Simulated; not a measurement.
# InSb: the cost of one run

Method: DFT PBE, scalar-relativistic, plane waves, PAW.

### Step 1. The starting structure

Symmetry: Imm2, No. 44, orthorhombic system. Conventional cell: a = 5.853 Å, b = 6.159 Å, c = 3.161 Å, α = 90.00°, β = 90.00°, γ = 90.00°. In (site symmetry mm2) is surrounded by 6 Sb at 3.08 to 3.41 Å and 2 In at 3.16 Å. Around Sb (site symmetry mm2) lie 6 In at 3.08 to 3.41 Å and 2 Sb at 3.16 Å.

Structure file:

```xyz
64
Lattice="11.7062 0.0000 0.0000 0.0000 12.3177 0.0000 0.0000 0.0000 12.6432" Properties=species:S:1:pos:R:3 pbc="T T T"
In    0.0000    3.0794    0.3087
In    2.9265    0.0000    1.8891
In    5.8531    3.0794    0.3087
In    8.7796    0.0000    1.8891
In    0.0000    9.2383    0.3087
In    0.0000    3.0794    3.4695
In    2.9265    6.1589    1.8891
In    5.8531    9.2383    0.3087
In    2.9265    0.0000    5.0499
In    5.8531    3.0794    3.4695
In    8.7796    6.1589    1.8891
In    8.7796    0.0000    5.0499
In    0.0000    9.2383    3.4695
In    0.0000    3.0794    6.6303
In    2.9265    6.1589    5.0499
In    5.8531    9.2383    3.4695
In    2.9265    0.0000    8.2107
In    5.8531    3.0794    6.6303
In    8.7796    6.1589    5.0499
In    8.7796    0.0000    8.2107
In    0.0000    9.2383    6.6303
In    0.0000    3.0794    9.7911
In    2.9265    6.1589    8.2107
In    5.8531    9.2383    6.6303
In    2.9265    0.0000   11.3715
In    5.8531    3.0794    9.7911
In    8.7796    6.1589    8.2107
In    8.7796    0.0000   11.3715
In    0.0000    9.2383    9.7911
In    2.9265    6.1589   11.3715
In    5.8531    9.2383    9.7911
In    8.7796    6.1589   11.3715
Sb    0.0000    0.0000    0.4789
Sb    5.8531    0.0000    0.4789
Sb    0.0000    6.1589    0.4789
Sb    0.0000    0.0000    3.6397
Sb    2.9265    3.0794    2.0593
Sb    5.8531    6.1589    0.4789
Sb    5.8531    0.0000    3.6397
Sb    8.7796    3.0794    2.0593
Sb    0.0000    6.1589    3.6397
Sb    2.9265    9.2383    2.0593
Sb    0.0000    0.0000    6.8005
Sb    2.9265    3.0794    5.2201
Sb    5.8531    6.1589    3.6397
Sb    8.7796    9.2383    2.0593
Sb    5.8531    0.0000    6.8005
Sb    8.7796    3.0794    5.2201
Sb    0.0000    6.1589    6.8005
Sb    2.9265    9.2383    5.2201
Sb    0.0000    0.0000    9.9613
Sb    2.9265    3.0794    8.3809
Sb    5.8531    6.1589    6.8005
Sb    8.7796    9.2383    5.2201
Sb    5.8531    0.0000    9.9613
Sb    8.7796    3.0794    8.3809
Sb    0.0000    6.1589    9.9613
Sb    2.9265    9.2383    8.3809
Sb    2.9265    3.0794   11.5417
Sb    5.8531    6.1589    9.9613
Sb    8.7796    9.2383    8.3809
Sb    8.7796    3.0794   11.5417
Sb    2.9265    9.2383   11.5417
Sb    8.7796    9.2383   11.5417
```

The runs take a perfect supercell of 64 atoms; the defect goes to fractional position (0.000, 0.250, 0.024).

### Step 2. The perfect supercell

File input.yaml:

```yaml
crystal:
  lattice:
    - [11.706156, 0.0, 0.0]
    - [0.0, 12.317744, 0.0]
    - [0.0, 0.0, 12.643168]
  atoms:
    - { symbol: In, position: [0.0, 0.25, 0.024415] }
    - { symbol: In, position: [0.25, 0.0, 0.149415] }
    - { symbol: In, position: [0.5, 0.25, 0.024415] }
    - { symbol: In, position: [0.75, 0.0, 0.149415] }
    - { symbol: In, position: [0.0, 0.75, 0.024415] }
    - { symbol: In, position: [0.0, 0.25, 0.274415] }
    - { symbol: In, position: [0.25, 0.5, 0.149415] }
    - { symbol: In, position: [0.5, 0.75, 0.024415] }
    - { symbol: In, position: [0.25, 0.0, 0.399415] }
    - { symbol: In, position: [0.5, 0.25, 0.274415] }
    - { symbol: In, position: [0.75, 0.5, 0.149415] }
    - { symbol: In, position: [0.75, 0.0, 0.399415] }
    - { symbol: In, position: [0.0, 0.75, 0.274415] }
    - { symbol: In, position: [0.0, 0.25, 0.524415] }
    - { symbol: In, position: [0.25, 0.5, 0.399415] }
    - { symbol: In, position: [0.5, 0.75, 0.274415] }
    - { symbol: In, position: [0.25, 0.0, 0.649415] }
    - { symbol: In, position: [0.5, 0.25, 0.524415] }
    - { symbol: In, position: [0.75, 0.5, 0.399415] }
    - { symbol: In, position: [0.75, 0.0, 0.649415] }
    - { symbol: In, position: [0.0, 0.75, 0.524415] }
    - { symbol: In, position: [0.0, 0.25, 0.774415] }
    - { symbol: In, position: [0.25, 0.5, 0.649415] }
    - { symbol: In, position: [0.5, 0.75, 0.524415] }
    - { symbol: In, position: [0.25, 0.0, 0.899415] }
    - { symbol: In, position: [0.5, 0.25, 0.774415] }
    - { symbol: In, position: [0.75, 0.5, 0.649415] }
    - { symbol: In, position: [0.75, 0.0, 0.899415] }
    - { symbol: In, position: [0.0, 0.75, 0.774415] }
    - { symbol: In, position: [0.25, 0.5, 0.899415] }
    - { symbol: In, position: [0.5, 0.75, 0.774415] }
    - { symbol: In, position: [0.75, 0.5, 0.899415] }
    - { symbol: Sb, position: [0.0, 0.0, 0.037878] }
    - { symbol: Sb, position: [0.5, 0.0, 0.037878] }
    - { symbol: Sb, position: [0.0, 0.5, 0.037878] }
    - { symbol: Sb, position: [0.0, 0.0, 0.287878] }
    - { symbol: Sb, position: [0.25, 0.25, 0.162878] }
    - { symbol: Sb, position: [0.5, 0.5, 0.037878] }
    - { symbol: Sb, position: [0.5, 0.0, 0.287878] }
    - { symbol: Sb, position: [0.75, 0.25, 0.162878] }
    - { symbol: Sb, position: [0.0, 0.5, 0.287878] }
    - { symbol: Sb, position: [0.25, 0.75, 0.162878] }
    - { symbol: Sb, position: [0.0, 0.0, 0.537878] }
    - { symbol: Sb, position: [0.25, 0.25, 0.412878] }
    - { symbol: Sb, position: [0.5, 0.5, 0.287878] }
    - { symbol: Sb, position: [0.75, 0.75, 0.162878] }
    - { symbol: Sb, position: [0.5, 0.0, 0.537878] }
    - { symbol: Sb, position: [0.75, 0.25, 0.412878] }
    - { symbol: Sb, position: [0.0, 0.5, 0.537878] }
    - { symbol: Sb, position: [0.25, 0.75, 0.412878] }
    - { symbol: Sb, position: [0.0, 0.0, 0.787878] }
    - { symbol: Sb, position: [0.25, 0.25, 0.662878] }
    - { symbol: Sb, position: [0.5, 0.5, 0.537878] }
    - { symbol: Sb, position: [0.75, 0.75, 0.412878] }
    - { symbol: Sb, position: [0.5, 0.0, 0.787878] }
    - { symbol: Sb, position: [0.75, 0.25, 0.662878] }
    - { symbol: Sb, position: [0.0, 0.5, 0.787878] }
    - { symbol: Sb, position: [0.25, 0.75, 0.662878] }
    - { symbol: Sb, position: [0.25, 0.25, 0.912878] }
    - { symbol: Sb, position: [0.5, 0.5, 0.787878] }
    - { symbol: Sb, position: [0.75, 0.75, 0.662878] }
    - { symbol: Sb, position: [0.75, 0.25, 0.912878] }
    - { symbol: Sb, position: [0.25, 0.75, 0.912878] }
    - { symbol: Sb, position: [0.75, 0.75, 0.912878] }
basis:
  ecutwfc: 420
  fft_grid_basis: typed
kpoints:
  mp_grid: { grid: [1, 1, 1] }
hamiltonian:
  xc: pbe
  pseudopotentials: { kind: paw }
scf:
  occupations: { method: gaussian, width: 0.05 }
output:
  forces: true
  stress: false
  eigenvalues: true
  bader: false
  write_density: true
  volumetric_format: npy
```

Command:

```
dft run input.yaml --threads 8 --pin off --max-ram 16384MiB --backend cpu --events-out ev --progress --plain --runs-dir out
```

Q: Estimate wall time and peak memory on 8 threads of AMD EPYC 7R43 (Zen 3), shared host.

About 17 s, with a peak of 2.8 GiB.
